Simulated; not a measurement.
# Cr (Im-3m): magnetic orders compared

Which of a few magnetic orders of Cr (Im-3m) is lowest at one geometry?

Computed with an electronic-structure code (DFT PBE, scalar-relativistic, plane waves, PAW, unless a step's input says otherwise).

### 1 Starting point

Symmetry: Im-3m, No. 229, cubic system. Conventional cell: a = 2.848 Å, b = 2.848 Å, c = 2.848 Å, α = 90.00°, β = 90.00°, γ = 90.00°. Cr (site symmetry m-3m) is surrounded by 8 Cr at 2.47 Å.

As a file:

```xyz
1
Lattice="-1.4241 1.4241 1.4241 1.4241 -1.4241 1.4241 1.4241 1.4241 -1.4241" Properties=species:S:1:pos:R:3 pbc="T T T"
Cr    0.0000    0.0000    0.0000
```

An earlier run at PBE left this cell at 11.553 Å³/atom and 0.04 GPa (22×22×22 mesh).

### 2 Ferromagnetic, larger cell

input.yaml reads:

```yaml
crystal:
  lattice:
    - [2.8482214452, 0.0, 0.0]
    - [0.0, 2.8482214452, 0.0]
    - [0.0, 0.0, 2.8482214452]
  atoms:
    - { symbol: Cr, position: [0.0, 0.0, 0.0], spin: 2.0 }
    - { symbol: Cr, position: [0.5, 0.5, 0.5], spin: 2.0 }
basis:
  ecutwfc: 420
  ecutrho_ratio: 4
kpoints:
  mp_grid: { grid: [12, 12, 12] }
hamiltonian:
  xc: pbe
scf:
  occupations: { method: gaussian, width: 0.05 }
  lower_state_search: "off"
output:
  forces: true
  stress: true
  eigenvalues: true
  populations: true
magnetization:
  spin_polarized: true
```

Launch:

```sh
$ dft run input.yaml --threads 2 --pin off --max-ram 5120MiB --backend cpu --events-out ev --progress --plain --runs-dir out
```

The program printed (excerpt; [...] marks lines left out):

```text
Warning: RAYON_NUM_THREADS=2 ignored (pool sized by the plan → 2); use --threads N
[...]
Pseudopotentials: kind: paw
Pseudopotential: Cr, paw, valence charge 14, recommended cutoff 420 eV (normal), Cr.paw
Functional definition: PBE
[...]
Crystal: 2 atoms, lattice volume = 23.106 Å³
Basis set: ecut = 420 eV, 461 PW (Γ), exchange–correlation on 40×40×40 points (8 copies of the dense FFT grid, shifted against one another)
Bands: 20, of which v1, the nominal top of the filled ones, is band 14 counted from 1 (13 counted from 0)
Symmetry: 96 space group operations
Space group: Im-3m (ITA 229), of the structure as read, at distance tolerance 2.8e-5 Å
Magnetic group: BNS 229.140 (UNI 1642), of the structure as read, at distance tolerance 2.8e-5 Å
k-points: 84 of 1728
[...]
Starting moments: Σ|m| = 4 μB on 2 of 2 sites
[...]
SCF iter   1: F=—  HF=-6757.381637 eV  |F-HF|=—  |Δ(HF+E_count)|=         —  Δρ=2.74e-1 (↑2.74e-1 ↓8.26e-2)  dr2=1.14e1  dr2_m=5.51e0  M=0.778 μB ∫|m|=0.831 μB  β_m=0.30  ethr=3.10e-3  ⟨swp⟩=3.5  Hψ=11683  notcnv=0
[...]
spin-set hold released at iteration 7 (site moments contracting): the magnetisation degrees of freedom join the quasi-Newton model from the next iteration; the mixer history was flushed
[...]
SCF iter  14: F=-6755.474520 eV  HF=-6755.474520 eV  |F-HF|=1.71e-10  |Δ(HF+E_count)|=   4.03e-8  Δρ=8.16e-7 (↑8.16e-7 ↓5.45e-7)  dr2=2.21e-10  dr2_m=2.66e-11  M=0.000 μB ∫|m|=0.000 μB  ethr=1.52e-11  ⟨swp⟩=1.2  Hψ=9698  notcnv=0
WARN: the starting moments were not kept: the SCF closed with an absolute magnetisation of 8.0e-6 μB, where they sum to 4 μB in size (2 sites). That is at most 0.1 of that sum. Measured as dr2_m measures the in/out step, that magnetisation stands 1.3e-11 eV from none, at or under the [...]
SCF converged after 14 iterations
Magnetization: 0.0000 μB (14.0000 up, 14.0000 down)
Absolute magnetization: 0.0000 μB (∫|ρ↑−ρ↓|, with the PAW one-centre terms)
Spin contamination: 0.0000 ħ² per cell (⟨S²⟩ above its minimum at these occupations)
Per-site moments (μB) at R_I (Å): [(1.4460267438695491e-6, 1.0174857524480663), (1.446026744058302e-6, 1.0174857524480663)]
Free energy (F): -6755.474520 eV
[...]
E sigma→0 (E₀):  -6755.473406 eV
Entropy (-TS):   -0.002227 eV (-1.114 meV/atom)
Fermi energy:    19.501028 eV
[...]
--- Forces (eV/Å), atoms counted from 1 ---
  atom   1  Cr     0.00000000    -0.00000000    -0.00000000
  atom   2  Cr     0.00000000    -0.00000000     0.00000000
[...]
--- Stress (GPa, compression-positive) ---
       -0.114529      -0.000000       0.000000
        0.000000      -0.114529       0.000000
       -0.000000      -0.000000      -0.114529
  P = ⅓ Tr σ = -0.1145 GPa (-1.145 kbar)
--- Band table (eV; the first three rows and the last of 168) ---
  k-point 0 ↑: bands = ["-52.4561", "-52.1041", "-23.8671", "-23.8671", "-23.8671", "-23.2337", "-23.2337", "-23.2337", "11.5416", "15.1087", "15.1087", "18.5293", "18.5293", "18.5293", "20.5961", "20.5961", "21.9056", "21.9056", "21.9056", "30.0092"]
[...]
--- Löwdin populations: 2 sites ---
  site symbol       q [e]    m [muB]
     0     Cr     13.9011     0.0000
     1     Cr     13.9011     0.0000
  spilling = 0.007066 (of n_electrons = 28.000000)
```

Wall time 4.7 s (2 threads of Intel Xeon at 2.70GHz, shared host); peak memory 0.36 GiB.

Read off: volume 11.553 Å³/atom, pressure -0.11 GPa, a metal on this mesh, no moment left.

### 3 Antiferromagnetic, propagation vector (1, 1, 1)

input.yaml: that of step 2 with these lines changed.

```diff
@@ -7,3 +7,3 @@
     - { symbol: Cr, position: [0.0, 0.0, 0.0], spin: 2.0 }
-    - { symbol: Cr, position: [0.5, 0.5, 0.5], spin: 2.0 }
+    - { symbol: Cr, position: [0.5, 0.5, 0.5], spin: -2.0 }
 basis:
```

Launch:

```sh
$ dft run input.yaml --threads 2 --pin off --max-ram 5120MiB --backend cpu --events-out ev --progress --plain --runs-dir out
```

The program printed (excerpt; [...] marks lines left out):

```text
Warning: RAYON_NUM_THREADS=2 ignored (pool sized by the plan → 2); use --threads N
[...]
[... 3 set-up lines as earlier in the session ...]
[...]
Crystal: 2 atoms, lattice volume = 23.106 Å³
Basis set: ecut = 420 eV, 461 PW (Γ), exchange–correlation on 40×40×40 points (8 copies of the dense FFT grid, shifted against one another)
Bands: 20, of which v1, the nominal top of the filled ones, is band 14 counted from 1 (13 counted from 0)
Symmetry: 48 space group operations
Space group: Pm-3m (ITA 221), of the structure as read, at distance tolerance 2.8e-5 Å
Magnetic group: BNS 221.97 (UNI 1599), of the structure as read, at distance tolerance 2.8e-5 Å
k-points: 84 of 1728
[...]
Starting moments: Σ|m| = 4 μB on 2 of 2 sites
[...]
Absolute magnetization: 1.9197 μB (∫|ρ↑−ρ↓|, with the PAW one-centre terms)
Spin contamination: 0.3815 ħ² per cell (⟨S²⟩ above its minimum at these occupations)
Per-site moments (μB) at R_I (Å): [(0.8953173922419154, 1.0174857524480663), (-0.8953173922419154, 1.0174857524480663)]
Free energy (F): -6755.494730 eV
[...]
E sigma→0 (E₀):  -6755.494242 eV
Entropy (-TS):   -0.000975 eV (-0.487 meV/atom)
Fermi energy:    19.424014 eV
[...]
--- Forces (eV/Å), atoms counted from 1 ---
  atom   1  Cr    -0.00000000    -0.00000000     0.00000000
  atom   2  Cr     0.00000000     0.00000000    -0.00000000
[...]
--- Stress (GPa, compression-positive) ---
        3.680183       0.000000       0.000000
        0.000000       3.680183       0.000000
        0.000000       0.000000       3.680183
  P = ⅓ Tr σ = 3.6802 GPa (36.802 kbar)
--- Band table (eV; the first three rows and the last of 168) ---
[... band rows left out ...]
[...]
--- Löwdin populations: 2 sites ---
  site symbol       q [e]    m [muB]
     0     Cr     13.9016     1.0140
     1     Cr     13.9016    -1.0140
  spilling = 0.007030 (of n_electrons = 28.000000)
```

Wall time 3.4 s (2 threads of Intel Xeon at 2.70GHz, shared host); peak memory 0.36 GiB.

Result: volume 11.553 Å³/atom, pressure 3.68 GPa, no gap, moments in the atoms' spheres Cr 0.90, -0.90 μB.

In this order, neighbours among magnetic atoms: 0 of 8 parallel, 6 of 6 parallel (shell by shell, nearest first).

### 4 Ferromagnetic, larger cell

input.yaml reads:

```yaml
crystal:
  lattice:
    - [1.4241107226, -1.4241107226, 1.4241107226]
    - [-1.4241107226, 1.4241107226, 1.4241107226]
    - [-2.8482214452, -2.8482214452, 0.0]
  atoms:
    - { symbol: Cr, position: [0.0, 0.0, 0.0], spin: 2.0 }
    - { symbol: Cr, position: [0.5, 0.5, 0.5], spin: 2.0 }
basis:
  ecutwfc: 420
  ecutrho_ratio: 4
kpoints:
  mp_grid: { grid: [14, 14, 8] }
hamiltonian:
  xc: pbe
scf:
  occupations: { method: gaussian, width: 0.05 }
  lower_state_search: "off"
output:
  forces: true
  stress: true
  eigenvalues: true
  populations: true
magnetization:
  spin_polarized: true
```

Launch:

```sh
$ dft run input.yaml --threads 2 --pin off --max-ram 5120MiB --backend cpu --events-out ev --progress --plain --runs-dir out
```

The program printed (excerpt; [...] marks lines left out):

```text
Warning: RAYON_NUM_THREADS=2 ignored (pool sized by the plan → 2); use --threads N
[...]
[... 3 set-up lines as earlier in the session ...]
[...]
Crystal: 2 atoms, lattice volume = 23.106 Å³
Basis set: ecut = 420 eV, 459 PW (Γ), exchange–correlation on 36×36×54 points (8 copies of the dense FFT grid, shifted against one another)
Bands: 20, of which v1, the nominal top of the filled ones, is band 14 counted from 1 (13 counted from 0)
Symmetry: 16 space group operations
[... 1 set-up line as earlier in the session ...]
Magnetic group: BNS 229.140 (UNI 1642), of the structure as read, at distance tolerance 2.8e-5 Å
k-points: 285 of 1568
[...]
Starting moments: Σ|m| = 4 μB on 2 of 2 sites
[...]
SCF iter   1: F=—  HF=-6757.378044 eV  |F-HF|=—  |Δ(HF+E_count)|=         —  Δρ=2.73e-1 (↑2.73e-1 ↓8.18e-2)  dr2=1.13e1  dr2_m=5.43e0  M=0.807 μB ∫|m|=0.858 μB  β_m=0.30  ethr=3.10e-3  ⟨swp⟩=3.6  Hψ=39617  notcnv=0
[...]
WARN: the starting moments were not kept: the SCF closed with an absolute magnetisation of 6.4e-6 μB, where they sum to 4 μB in size (2 sites). That is at most 0.1 of that sum. Measured as dr2_m measures the in/out step, that magnetisation stands 1.0e-11 eV from none, at or under the [...]
SCF converged after 16 iterations
Magnetization: 0.0000 μB (14.0000 up, 14.0000 down)
Absolute magnetization: 0.0000 μB (∫|ρ↑−ρ↓|, with the PAW one-centre terms)
Spin contamination: 0.0000 ħ² per cell (⟨S²⟩ above its minimum at these occupations)
Per-site moments (μB) at R_I (Å): [(9.442643117325648e-7, 1.0174857524480663), (9.44264311776839e-7, 1.0174857524480663)]
Free energy (F): -6755.467550 eV
[...]
E sigma→0 (E₀):  -6755.466201 eV
Entropy (-TS):   -0.002697 eV (-1.349 meV/atom)
Fermi energy:    19.511666 eV
[...]
--- Forces (eV/Å), atoms counted from 1 ---
  atom   1  Cr    -0.00000000    -0.00000000     0.00000000
  atom   2  Cr    -0.00000000    -0.00000000    -0.00000000
[...]
--- Stress (GPa, compression-positive) ---
        0.199065      -0.256017       0.000000
       -0.256017       0.199065       0.000000
        0.000000       0.000000      -0.578662
  P = ⅓ Tr σ = -0.0602 GPa (-0.602 kbar)
--- Band table (eV; the first three rows and the last of 570) ---
[... band rows left out ...]
[...]
--- Löwdin populations: 2 sites ---
  site symbol       q [e]    m [muB]
     0     Cr     13.9015     0.0000
     1     Cr     13.9015     0.0000
  spilling = 0.007034 (of n_electrons = 28.000000)
```

It took 16 s on 2 threads of Intel Xeon at 2.70GHz, shared host; peak memory 0.49 GiB.

In short: volume 11.553 Å³/atom, pressure -0.06 GPa, no gap, no moment left.

### 5 Antiferromagnetic, propagation vector (1/2, 1/2, 0)

input.yaml: that of step 4 with these lines changed.

```diff
@@ -7,3 +7,3 @@
     - { symbol: Cr, position: [0.0, 0.0, 0.0], spin: 2.0 }
-    - { symbol: Cr, position: [0.5, 0.5, 0.5], spin: 2.0 }
+    - { symbol: Cr, position: [0.5, 0.5, 0.5], spin: -2.0 }
 basis:
```

Launch:

```sh
$ dft run input.yaml --threads 2 --pin off --max-ram 5120MiB --backend cpu --events-out ev --progress --plain --runs-dir out
```

The program printed (excerpt; [...] marks lines left out):

```text
Warning: RAYON_NUM_THREADS=2 ignored (pool sized by the plan → 2); use --threads N
[...]
[... 3 set-up lines as earlier in the session ...]
[...]
Crystal: 2 atoms, lattice volume = 23.106 Å³
Basis set: ecut = 420 eV, 459 PW (Γ), exchange–correlation on 36×36×54 points (8 copies of the dense FFT grid, shifted against one another)
Bands: 20, of which v1, the nominal top of the filled ones, is band 14 counted from 1 (13 counted from 0)
Symmetry: 8 space group operations
Space group: Cmmm (ITA 65), of the structure as read, at distance tolerance 2.8e-5 Å
Magnetic group: BNS 65.490 (UNI 588), of the structure as read, at distance tolerance 2.8e-5 Å
k-points: 285 of 1568
[...]
Starting moments: Σ|m| = 4 μB on 2 of 2 sites
Starting magnetic order: antiferromagnet; a translation exchanges its spin sublattices: spin-degenerate at every k-point
[...]
WARN: the starting moments were not kept: the SCF closed with an absolute magnetisation of 9.3e-6 μB, where they sum to 4 μB in size (2 sites). That is at most 0.1 of that sum. Measured as dr2_m measures the in/out step, that magnetisation stands 4.3e-11 eV from none, at or under the [...]
SCF converged after 22 iterations
Magnetization: 0.0000 μB (14.0000 up, 14.0000 down)
Absolute magnetization: 0.0000 μB (∫|ρ↑−ρ↓|, with the PAW one-centre terms)
Spin contamination: 0.0000 ħ² per cell (⟨S²⟩ above its minimum at these occupations)
Per-site moments (μB) at R_I (Å): [(4.229001344663557e-6, 1.0174857524480663), (-3.9158459589366184e-6, 1.0174857524480663)]
Free energy (F): -6755.467550 eV
[...]
E sigma→0 (E₀):  -6755.466201 eV
Entropy (-TS):   -0.002697 eV (-1.349 meV/atom)
Fermi energy:    19.511664 eV
[...]
--- Forces (eV/Å), atoms counted from 1 ---
  atom   1  Cr     0.00000000     0.00000000     0.00000000
  atom   2  Cr    -0.00000000    -0.00000000     0.00000000
[...]
--- Stress (GPa, compression-positive) ---
        0.199036      -0.256016       0.000000
       -0.256016       0.199036       0.000000
        0.000000       0.000000      -0.578672
  P = ⅓ Tr σ = -0.0602 GPa (-0.602 kbar)
--- Band table (eV; the first three rows and the last of 570) ---
[... band rows left out ...]
[...]
--- Löwdin populations: 2 sites ---
  site symbol       q [e]    m [muB]
     0     Cr     13.9015     0.0000
     1     Cr     13.9015    -0.0000
  spilling = 0.007034 (of n_electrons = 28.000000)
```

It took 22 s on 2 threads of Intel Xeon at 2.70GHz, shared host; peak memory 0.51 GiB.

This gives: volume 11.553 Å³/atom, pressure -0.06 GPa, a metal on this mesh, no moment left.

In this order, neighbours among magnetic atoms: 4 of 8 parallel, 2 of 6 parallel (shell by shell, nearest first).

### 6 The orders side by side

Orders of one name are numbered as they were run above.

```tsv
order	above the lowest (meV/atom)	largest moment (μB)	pressure (GPa)	gap on the mesh (eV)	order kept
ferromagnetic	10.4	0.00	0.0	0.00	no
antiferromagnetic, propagation vector (1, 1, 1)	0.0	0.90	3.7	0.00	yes
antiferromagnetic, propagation vector (1/2, 1/2, 0)	10.4	0.00	-0.1	0.00	no
```

The first row is the run of the earlier session that started with parallel moments (-3377.7344 eV/atom). A larger cell is measured against the parallel state in that same cell where that was run, so that mesh errors cancel.

The work goes on in this order: antiferromagnetic, propagation vector (1, 1, 1), the lowest.

(Continued in part 2 of 2.)
